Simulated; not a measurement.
# CoNH₂ (singlet): PBE, r2SCAN, PBE0, B3LYP, wB97M-V, B2PLYP, PBE-QIDH over vertical spin and charge gaps and displaced geometries, def2-SVP, part 2 of 3

Gaussian basis; def2-SVP, all electrons in the functionals, frozen cores in the correlation of double hybrids and RPA. The steps go on from the part before.

## 13. PBE0, displaced geometry v2

Contents of in.yaml:

```yaml
crystal:
  periodic: [false, false, false]
  atoms:
    - {symbol: Co, position_ang: [0.032065, -0.000175, 0.376720]}
    - {symbol: N, position_ang: [-0.132809, 0.008199, -1.313291]}
    - {symbol: H, position_ang: [-0.056188, 0.808379, -1.897322]}
    - {symbol: H, position_ang: [0.026920, -0.912098, -1.879108]}
basis:
  gaussian: {orbitals: def2-SVP}
magnetization: {spin_polarized: true, initial_magnetization: 0}
hamiltonian: {xc: {name: PBE0}}
output: {orbitals: {seedname: orbitals}}
```

Run with:

```sh
$ dft run in.yaml --threads 1 --pin off --events-out ev --progress --plain --max-ram 2393MiB
```

Output (excerpt; [...] marks lines left out):

```text
Functional definition: PBE0
  name "PBE0"
  cite "Adamo & Barone, J. Chem. Phys. 110, 6158 (1999) doi:10.1063/1.478522"
  cite "Perdew, Burke & Ernzerhof, Phys. Rev. Lett. 77, 3865 (1996) doi:10.1103/PhysRevLett.77.3865"
  parent pbe
[...]
579 factors; integrals over basis functions are off by at most 1.1e-3 eV
[...]
mean field -39133.05212486 eV, -1438.1131402532 hartree, gradient 6.6e-6 eV, S^2 1.303289; 10 other end points of the search recorded, 0 dependent functions left out
reference -39133.05216151 eV, -1438.1131416000 hartree; 18, 18 occupied and 37, 37 virtual orbitals, 579 factors
Total energy: -39133.05216151 eV, -1438.1131416000 hartree
```

Wall time 41 s (1 thread of Arm Neoverse N1, shared host).

From the report: ⟨S²⟩ of the determinant 1.303 (pure singlet: 0.00). The determinant of PBE0 (⟨S²⟩ 1.30) is far from a pure spin state, so its energy mixes those of several spin states; that is harmless only where they are near-degenerate.

From charge 0, singlet: +13.0 kJ/mol.

## 14. B3LYP, charge 0, singlet

Contents of in.yaml:

```yaml
crystal:
  periodic: [false, false, false]
  atoms:
    - {symbol: Co, position_ang: [0.000000, 0.000000, 0.379223]}
    - {symbol: N, position_ang: [0.000000, 0.000000, -1.322381]}
    - {symbol: H, position_ang: [0.000000, 0.832604, -1.898232]}
    - {symbol: H, position_ang: [0.000000, -0.832604, -1.898232]}
basis:
  gaussian: {orbitals: def2-SVP}
magnetization: {spin_polarized: true, initial_magnetization: 0}
hamiltonian: {xc: {name: B3LYP}}
```

Launched as before.

Output (excerpt; [...] marks lines left out):

```text
Functional definition: B3LYP
  name "B3LYP"
  cite "Stephens, Devlin, Chabalowski & Frisch, J. Phys. Chem. 98, 11623 (1994) doi:10.1021/j100096a001"
  cite "Becke, Phys. Rev. A 38, 3098 (1988) doi:10.1103/PhysRevA.38.3098"
  cite "Lee, Yang & Parr, Phys. Rev. B 37, 785 (1988) doi:10.1103/PhysRevB.37.785"
  cite "Vosko, Wilk & Nusair, Can. J. Phys. 58, 1200 (1980) doi:10.1139/p80-159"
[...]
580 factors; integrals over basis functions are off by at most 8.1e-4 eV
[...]
mean field -39142.48560887 eV, -1438.4598143962 hartree, gradient 2.5e-6 eV, S^2 1.195522; 7 other end points of the search recorded, 0 dependent functions left out
reference -39142.48581495 eV, -1438.4598219697 hartree; 18, 18 occupied and 37, 37 virtual orbitals, 580 factors
Total energy: -39142.48581495 eV, -1438.4598219697 hartree
```

Wall time 40 s (1 thread of Arm Neoverse N1, shared host).

From the report: ⟨S²⟩ of the determinant 1.196 (pure singlet: 0.00). The determinant of B3LYP (⟨S²⟩ 1.20) is far from a pure spin state, so its energy mixes those of several spin states; that is harmless only where they are near-degenerate.

## 15. B3LYP, charge 1, doublet

in.yaml, as its differences from that of step 14:

```diff
@@ -9,3 +9,4 @@
   gaussian: {orbitals: def2-SVP}
-magnetization: {spin_polarized: true, initial_magnetization: 0}
+total_charge: 1
+magnetization: {spin_polarized: true, initial_magnetization: 1}
 hamiltonian: {xc: {name: B3LYP}}
```

The command is unchanged.

Output (excerpt; [...] marks lines left out):

```text
Functional definition: B3LYP
  name "B3LYP"
  cite "Stephens, Devlin, Chabalowski & Frisch, J. Phys. Chem. 98, 11623 (1994) doi:10.1021/j100096a001"
  cite "Becke, Phys. Rev. A 38, 3098 (1988) doi:10.1103/PhysRevA.38.3098"
  cite "Lee, Yang & Parr, Phys. Rev. B 37, 785 (1988) doi:10.1103/PhysRevB.37.785"
  cite "Vosko, Wilk & Nusair, Can. J. Phys. 58, 1200 (1980) doi:10.1139/p80-159"
[...]
580 factors; integrals over basis functions are off by at most 8.1e-4 eV
[...]
mean field -39135.72305326 eV, -1438.2112950615 hartree, gradient 2.3e-6 eV, S^2 1.760997; 18 other end points of the search recorded, 0 dependent functions left out
reference -39135.72323340 eV, -1438.2113016816 hartree; 18, 17 occupied and 37, 38 virtual orbitals, 580 factors
Total energy: -39135.72323340 eV, -1438.2113016816 hartree
```

Run time: 1.8 min. Hardware: 1 thread of Arm Neoverse N1, shared host.

From the report: ⟨S²⟩ of the determinant 1.761 (pure doublet: 0.75). The determinant of B3LYP (⟨S²⟩ 1.76) is far from a pure spin state, so its energy mixes those of several spin states; that is harmless only where they are near-degenerate.

From charge 0, singlet: +652.5 kJ/mol.

## 16. B3LYP, displaced geometry v1

Contents of in.yaml:

```yaml
crystal:
  periodic: [false, false, false]
  atoms:
    - {symbol: Co, position_ang: [0.000270, 0.002700, 0.382352]}
    - {symbol: N, position_ang: [-0.000563, -0.013442, -1.330405]}
    - {symbol: H, position_ang: [0.047401, 0.878472, -1.948869]}
    - {symbol: H, position_ang: [-0.055376, -0.849551, -1.919067]}
basis:
  gaussian: {orbitals: def2-SVP}
magnetization: {spin_polarized: true, initial_magnetization: 0}
hamiltonian: {xc: {name: B3LYP}}
```

Same command.

Output (excerpt; [...] marks lines left out):

```text
Functional definition: B3LYP
  name "B3LYP"
  cite "Stephens, Devlin, Chabalowski & Frisch, J. Phys. Chem. 98, 11623 (1994) doi:10.1021/j100096a001"
  cite "Becke, Phys. Rev. A 38, 3098 (1988) doi:10.1103/PhysRevA.38.3098"
  cite "Lee, Yang & Parr, Phys. Rev. B 37, 785 (1988) doi:10.1103/PhysRevB.37.785"
  cite "Vosko, Wilk & Nusair, Can. J. Phys. 58, 1200 (1980) doi:10.1139/p80-159"
[...]
579 factors; integrals over basis functions are off by at most 1.1e-3 eV
[...]
mean field -39142.41133308 eV, -1438.4570848114 hartree, gradient 6.9e-6 eV, S^2 1.226858; 7 other end points of the search recorded, 0 dependent functions left out
reference -39142.41153963 eV, -1438.4570924019 hartree; 18, 18 occupied and 37, 37 virtual orbitals, 579 factors
Total energy: -39142.41153963 eV, -1438.4570924019 hartree
```

Wall time 30 s (1 thread of Arm Neoverse N1, shared host).

From the report: ⟨S²⟩ of the determinant 1.227 (pure singlet: 0.00). The determinant of B3LYP (⟨S²⟩ 1.23) is far from a pure spin state, so its energy mixes those of several spin states; that is harmless only where they are near-degenerate.

From charge 0, singlet: +7.2 kJ/mol.

## 17. B3LYP, displaced geometry v2

Contents of in.yaml:

```yaml
crystal:
  periodic: [false, false, false]
  atoms:
    - {symbol: Co, position_ang: [0.032065, -0.000175, 0.376720]}
    - {symbol: N, position_ang: [-0.132809, 0.008199, -1.313291]}
    - {symbol: H, position_ang: [-0.056188, 0.808379, -1.897322]}
    - {symbol: H, position_ang: [0.026920, -0.912098, -1.879108]}
basis:
  gaussian: {orbitals: def2-SVP}
magnetization: {spin_polarized: true, initial_magnetization: 0}
hamiltonian: {xc: {name: B3LYP}}
```

The command is unchanged.

Output (excerpt; [...] marks lines left out):

```text
Functional definition: B3LYP
  name "B3LYP"
  cite "Stephens, Devlin, Chabalowski & Frisch, J. Phys. Chem. 98, 11623 (1994) doi:10.1021/j100096a001"
  cite "Becke, Phys. Rev. A 38, 3098 (1988) doi:10.1103/PhysRevA.38.3098"
  cite "Lee, Yang & Parr, Phys. Rev. B 37, 785 (1988) doi:10.1103/PhysRevB.37.785"
  cite "Vosko, Wilk & Nusair, Can. J. Phys. 58, 1200 (1980) doi:10.1139/p80-159"
[...]
579 factors; integrals over basis functions are off by at most 1.1e-3 eV
[...]
mean field -39142.36255727 eV, -1438.4552923335 hartree, gradient 4.4e-6 eV, S^2 1.173456; 7 other end points of the search recorded, 0 dependent functions left out
reference -39142.36276410 eV, -1438.4552999343 hartree; 18, 18 occupied and 37, 37 virtual orbitals, 579 factors
Total energy: -39142.36276410 eV, -1438.4552999343 hartree
```

Run time: 34 s. Hardware: 1 thread of Arm Neoverse N1, shared host.

From the report: ⟨S²⟩ of the determinant 1.173 (pure singlet: 0.00). The determinant of B3LYP (⟨S²⟩ 1.17) is far from a pure spin state, so its energy mixes those of several spin states; that is harmless only where they are near-degenerate.

From charge 0, singlet: +11.9 kJ/mol.

## 18. wB97M-V, charge 0, singlet

Contents of in.yaml:

```yaml
crystal:
  periodic: [false, false, false]
  atoms:
    - {symbol: Co, position_ang: [0.000000, 0.000000, 0.379223]}
    - {symbol: N, position_ang: [0.000000, 0.000000, -1.322381]}
    - {symbol: H, position_ang: [0.000000, 0.832604, -1.898232]}
    - {symbol: H, position_ang: [0.000000, -0.832604, -1.898232]}
basis:
  gaussian: {orbitals: def2-SVP}
magnetization: {spin_polarized: true, initial_magnetization: 0}
hamiltonian: {xc: {name: wB97M-V}}
output: {orbitals: {seedname: orbitals}}
```

Launched as before.

Output (excerpt; [...] marks lines left out):

```text
Functional definition: wB97M-V
  name "wB97M-V"
  cite "Mardirossian & Head-Gordon, J. Chem. Phys. 144, 214110 (2016) doi:10.1063/1.4952647"
  cite "Becke, J. Chem. Phys. 107, 8554 (1997) doi:10.1063/1.475007"
  cite "Vydrov & Van Voorhis, J. Chem. Phys. 133, 244103 (2010) doi:10.1063/1.3521275"
  # Of w^i u^j: cxij and so on, Table III.
[...]
  gx(w, u) = 1 - cx + cx01*u + cx10*w
[...]
580 factors; integrals over basis functions are off by at most 8.1e-4 eV
115 factors; integrals over basis functions are off by at most 2.8e-4 eV
[...]
mean field -39138.35147234 eV, -1438.3078876809 hartree, gradient 3.4e-6 eV, S^2 1.028947; 8 other end points of the search recorded, 0 dependent functions left out
reference -39138.35152164 eV, -1438.3078894927 hartree; 18, 18 occupied and 37, 37 virtual orbitals, 580 factors
Total energy: -39138.35152164 eV, -1438.3078894927 hartree
```

Run time: 2.8 min. Hardware: 1 thread of Arm Neoverse N1, shared host; peak memory 0.26 GiB.

From the report: ⟨S²⟩ of the determinant 1.029 (pure singlet: 0.00). The determinant of wB97M-V (⟨S²⟩ 1.03) is far from a pure spin state, so its energy mixes those of several spin states; that is harmless only where they are near-degenerate.

## 19. wB97M-V, charge 1, doublet

in.yaml, as its differences from that of step 18:

```diff
@@ -9,4 +9,5 @@
   gaussian: {orbitals: def2-SVP}
-magnetization: {spin_polarized: true, initial_magnetization: 0}
+total_charge: 1
+magnetization: {spin_polarized: true, initial_magnetization: 1}
 hamiltonian: {xc: {name: wB97M-V}}
-output: {orbitals: {seedname: orbitals}}
+output: {forces: true, orbitals: {seedname: orbitals}}
```

Same command.

Output:

```text
Functional definition: wB97M-V
  name "wB97M-V"
  cite "Mardirossian & Head-Gordon, J. Chem. Phys. 144, 214110 (2016) doi:10.1063/1.4952647"
  cite "Becke, J. Chem. Phys. 107, 8554 (1997) doi:10.1063/1.475007"
  cite "Vydrov & Van Voorhis, J. Chem. Phys. 133, 244103 (2010) doi:10.1063/1.3521275"
  # Of w^i u^j: cxij and so on, Table III.
  parameter omega = 0.3/bohr
  parameter cx = 0.15
  parameter cx01 = 1.007
  parameter cx10 = 0.259
  parameter css00 = 0.443
  parameter css04 = -1.437
  parameter css10 = -4.535
  parameter css20 = -3.390
  parameter css43 = 4.278
  parameter cos00 = 1.000
  parameter cos10 = 1.358
  parameter cos20 = 2.924
  parameter cos21 = -8.812
  parameter cos60 = -1.390
  parameter cos61 = 9.142
  parameter b = 6.0
  parameter c = 0.01
  gx(w, u) = 1 - cx + cx01*u + cx10*w
  gss(w, u) = css00 + css04*u^4 + css10*w + css20*w^2 + css43*w^4*u^3
  gos(w, u) = cos00 + cos10*w + (cos20 + cos21*u)*w^2 + (cos60 + cos61*u)*w^6
  exchange = spin_sum(e_x_unif_sr(omega)*gx(b97_w, b97_u_x)) + cx*exact_x_sr(omega) + exact_x_lr(omega)
  correlation = spin_sum(e_c_pw_mod_same_spin*gss(b97_w, b97_u_same))
      + integral(e_c_pw_mod_opposite_spin*gos(b97_w_opposite, b97_u_opposite)) + vv10(b, c)
580 factors; integrals over basis functions are off by at most 8.1e-4 eV
115 factors; integrals over basis functions are off by at most 2.8e-4 eV
mean field evaluation 1: about -39088.3721 eV, gradient 1.1e2 eV
mean field evaluation 2: about -38539.7355 eV, gradient 2.4e2 eV
mean field evaluation 4: about -39099.0283 eV, gradient 9.2e1 eV
mean field evaluation 8: about -39130.4896 eV, gradient 7.6e0 eV
mean field evaluation 16: about -39131.6058 eV, gradient 4.4e-1 eV
mean field evaluation 32: about -39131.6127 eV, gradient 5.7e-1 eV
mean field evaluation 64: about -39131.7175 eV, gradient 3.2e-4 eV
mean field evaluation 96: about -39131.7334 eV, gradient 1.3e-5 eV
mean field evaluation 128: about -39131.6087 eV, gradient 1.2e0 eV
mean field evaluation 160: about -39086.8598 eV, gradient 9.4e1 eV
mean field evaluation 192: about -39131.3272 eV, gradient 7.2e-3 eV
mean field evaluation 224: about -39130.5757 eV, gradient 4.9e-1 eV
mean field evaluation 256: about -39131.6922 eV, gradient 8.5e-1 eV
mean field evaluation 288: about -39131.2822 eV, gradient 6.0e-5 eV
mean field evaluation 320: about -39131.6147 eV, gradient 5.1e-2 eV
mean field evaluation 352: about -39130.6085 eV, gradient 1.5e0 eV
mean field evaluation 384: about -39131.3486 eV, gradient 1.9e-4 eV
mean field evaluation 416: about -39131.7302 eV, gradient 1.0e-1 eV
mean field -39131.73342295 eV, -1438.0646788517 hartree, gradient 7.9e-9 eV, S^2 1.760648; 21 other end points of the search recorded, 0 dependent functions left out
the calculation of the forces begins
reference -39131.73346160 eV, -1438.0646802721 hartree; 18, 17 occupied and 37, 38 virtual orbitals, 580 factors
Total energy: -39131.73346160 eV, -1438.0646802721 hartree
Atom 0 at     0.000000     0.000000     0.379223 Å, force    -0.000000    -0.000000     2.268016 eV/Å
Atom 1 at     0.000000     0.000000    -1.322381 Å, force    -0.000000     0.000000    -1.295579 eV/Å
Atom 2 at     0.000000     0.832604    -1.898232 Å, force     0.000000     0.356615    -0.486218 eV/Å
Atom 3 at     0.000000    -0.832604    -1.898232 Å, force    -0.000000    -0.356615    -0.486218 eV/Å
Dipole moment:     0.000000    -0.000000     0.209782 e Å
```

Run time: 12 min. Hardware: 1 thread of Arm Neoverse N1, shared host; peak memory 0.28 GiB.

From the report: ⟨S²⟩ of the determinant 1.761 (pure doublet: 0.75). The determinant of wB97M-V (⟨S²⟩ 1.76) is far from a pure spin state, so its energy mixes those of several spin states; that is harmless only where they are near-degenerate.

From charge 0, singlet: +638.5 kJ/mol.

## 20. wB97M-V, displaced geometry v1

Contents of in.yaml:

```yaml
crystal:
  periodic: [false, false, false]
  atoms:
    - {symbol: Co, position_ang: [0.000270, 0.002700, 0.382352]}
    - {symbol: N, position_ang: [-0.000563, -0.013442, -1.330405]}
    - {symbol: H, position_ang: [0.047401, 0.878472, -1.948869]}
    - {symbol: H, position_ang: [-0.055376, -0.849551, -1.919067]}
basis:
  gaussian: {orbitals: def2-SVP}
magnetization: {spin_polarized: true, initial_magnetization: 0}
hamiltonian: {xc: {name: wB97M-V}}
output: {orbitals: {seedname: orbitals}}
```

Same command.

Output (excerpt; [...] marks lines left out):

```text
Functional definition: wB97M-V
  name "wB97M-V"
  cite "Mardirossian & Head-Gordon, J. Chem. Phys. 144, 214110 (2016) doi:10.1063/1.4952647"
  cite "Becke, J. Chem. Phys. 107, 8554 (1997) doi:10.1063/1.475007"
  cite "Vydrov & Van Voorhis, J. Chem. Phys. 133, 244103 (2010) doi:10.1063/1.3521275"
  # Of w^i u^j: cxij and so on, Table III.
[...]
  gx(w, u) = 1 - cx + cx01*u + cx10*w
[...]
579 factors; integrals over basis functions are off by at most 1.1e-3 eV
115 factors; integrals over basis functions are off by at most 2.8e-4 eV
[...]
mean field -39138.26317055 eV, -1438.3046426501 hartree, gradient 3.7e-6 eV, S^2 1.032844; 10 other end points of the search recorded, 0 dependent functions left out
reference -39138.26321951 eV, -1438.3046444492 hartree; 18, 18 occupied and 37, 37 virtual orbitals, 579 factors
Total energy: -39138.26321951 eV, -1438.3046444492 hartree
```

Run time: 2.5 min. Hardware: 1 thread of Arm Neoverse N1, shared host; peak memory 0.26 GiB.

From the report: ⟨S²⟩ of the determinant 1.033 (pure singlet: 0.00). The determinant of wB97M-V (⟨S²⟩ 1.03) is far from a pure spin state, so its energy mixes those of several spin states; that is harmless only where they are near-degenerate.

From charge 0, singlet: +8.5 kJ/mol.

## 21. wB97M-V, displaced geometry v2

Contents of in.yaml:

```yaml
crystal:
  periodic: [false, false, false]
  atoms:
    - {symbol: Co, position_ang: [0.032065, -0.000175, 0.376720]}
    - {symbol: N, position_ang: [-0.132809, 0.008199, -1.313291]}
    - {symbol: H, position_ang: [-0.056188, 0.808379, -1.897322]}
    - {symbol: H, position_ang: [0.026920, -0.912098, -1.879108]}
basis:
  gaussian: {orbitals: def2-SVP}
magnetization: {spin_polarized: true, initial_magnetization: 0}
hamiltonian: {xc: {name: wB97M-V}}
output: {orbitals: {seedname: orbitals}}
```

The command is unchanged.

Output (excerpt; [...] marks lines left out):

```text
Functional definition: wB97M-V
  name "wB97M-V"
  cite "Mardirossian & Head-Gordon, J. Chem. Phys. 144, 214110 (2016) doi:10.1063/1.4952647"
  cite "Becke, J. Chem. Phys. 107, 8554 (1997) doi:10.1063/1.475007"
  cite "Vydrov & Van Voorhis, J. Chem. Phys. 133, 244103 (2010) doi:10.1063/1.3521275"
  # Of w^i u^j: cxij and so on, Table III.
[...]
  gx(w, u) = 1 - cx + cx01*u + cx10*w
[...]
579 factors; integrals over basis functions are off by at most 1.1e-3 eV
115 factors; integrals over basis functions are off by at most 2.6e-4 eV
[...]
mean field -39138.21851311 eV, -1438.3030015194 hartree, gradient 9.6e-6 eV, S^2 1.027156; 10 other end points of the search recorded, 0 dependent functions left out
reference -39138.21856246 eV, -1438.3030033330 hartree; 18, 18 occupied and 37, 37 virtual orbitals, 579 factors
Total energy: -39138.21856246 eV, -1438.3030033330 hartree
```

Wall time 2.5 min (1 thread of Arm Neoverse N1, shared host); peak memory 0.26 GiB.

From the report: ⟨S²⟩ of the determinant 1.027 (pure singlet: 0.00). The determinant of wB97M-V (⟨S²⟩ 1.03) is far from a pure spin state, so its energy mixes those of several spin states; that is harmless only where they are near-degenerate.

From charge 0, singlet: +12.8 kJ/mol.

## 22. B2PLYP, charge 0, singlet

Contents of in.yaml:

```yaml
crystal:
  periodic: [false, false, false]
  atoms:
    - {symbol: Co, position_ang: [0.000000, 0.000000, 0.379223]}
    - {symbol: N, position_ang: [0.000000, 0.000000, -1.322381]}
    - {symbol: H, position_ang: [0.000000, 0.832604, -1.898232]}
    - {symbol: H, position_ang: [0.000000, -0.832604, -1.898232]}
basis:
  gaussian: {orbitals: def2-SVP}
magnetization: {spin_polarized: true, initial_magnetization: 0}
hamiltonian: {xc: {name: B2PLYP}}
correlation: {electrons: outside_noble_gas}
```

Launched as before.

Output (excerpt; [...] marks lines left out):

```text
Functional definition: B2PLYP
  name "B2PLYP"
  cite "Grimme, J. Chem. Phys. 124, 034108 (2006) doi:10.1063/1.2148954"
  cite "Becke, Phys. Rev. A 38, 3098 (1988) doi:10.1103/PhysRevA.38.3098"
  cite "Lee, Yang & Parr, Phys. Rev. B 37, 785 (1988) doi:10.1103/PhysRevB.37.785"
[...]
580 factors; integrals over basis functions are off by at most 8.1e-4 eV
[...]
mean field -39127.41427877 eV, -1437.9059532307 hartree, gradient 2.0e-8 eV, S^2 1.719188; 17 other end points of the search recorded, 0 dependent functions left out
10 core orbitals not correlated: weight in the atoms' cores, before any rotation towards them, 1.000 or more for the frozen orbitals, at most 0.000 for the correlated occupied ones
reference -39127.41440732 eV, -1437.9059579549 hartree; 8, 8 occupied and 37, 37 virtual orbitals, 580 factors
second order -12.70919547 eV of doubles, -0.00000000 eV of singles
Total energy: -39130.84589009 eV, -1438.0320626209 hartree
```

Run time: 84 s. Hardware: 1 thread of Arm Neoverse N1, shared host.

From the report: ⟨S²⟩ of the determinant 1.719 (pure singlet: 0.00). The determinant of B2PLYP (⟨S²⟩ 1.72) is far from a pure spin state, so its energy mixes those of several spin states; that is harmless only where they are near-degenerate.

## 23. B2PLYP, charge 1, doublet

in.yaml, as its differences from that of step 22:

```diff
@@ -9,3 +9,4 @@
   gaussian: {orbitals: def2-SVP}
-magnetization: {spin_polarized: true, initial_magnetization: 0}
+total_charge: 1
+magnetization: {spin_polarized: true, initial_magnetization: 1}
 hamiltonian: {xc: {name: B2PLYP}}
```

Launched as before.

Output (excerpt; [...] marks lines left out):

```text
Functional definition: B2PLYP
  name "B2PLYP"
  cite "Grimme, J. Chem. Phys. 124, 034108 (2006) doi:10.1063/1.2148954"
  cite "Becke, Phys. Rev. A 38, 3098 (1988) doi:10.1103/PhysRevA.38.3098"
  cite "Lee, Yang & Parr, Phys. Rev. B 37, 785 (1988) doi:10.1103/PhysRevB.37.785"
[...]
580 factors; integrals over basis functions are off by at most 8.1e-4 eV
[...]
mean field -39121.09303965 eV, -1437.6736519779 hartree, gradient 5.0e-7 eV, S^2 1.772527; 24 other end points of the search recorded, 0 dependent functions left out
10 core orbitals not correlated: weight in the atoms' cores, before any rotation towards them, 0.999 or more for the frozen orbitals, at most 0.000 for the correlated occupied ones
reference -39121.09314567 eV, -1437.6736558739 hartree; 8, 7 occupied and 37, 38 virtual orbitals, 580 factors
second order -12.72565146 eV of doubles, -0.00000000 eV of singles
Total energy: -39124.52907156 eV, -1437.7999238216 hartree
```

Run time: 2.5 min. Hardware: 1 thread of Arm Neoverse N1, shared host.

From the report: ⟨S²⟩ of the determinant 1.773 (pure doublet: 0.75). The determinant of B2PLYP (⟨S²⟩ 1.77) is far from a pure spin state, so its energy mixes those of several spin states; that is harmless only where they are near-degenerate.

From charge 0, singlet: +609.5 kJ/mol.

[end of part 2 of 3]
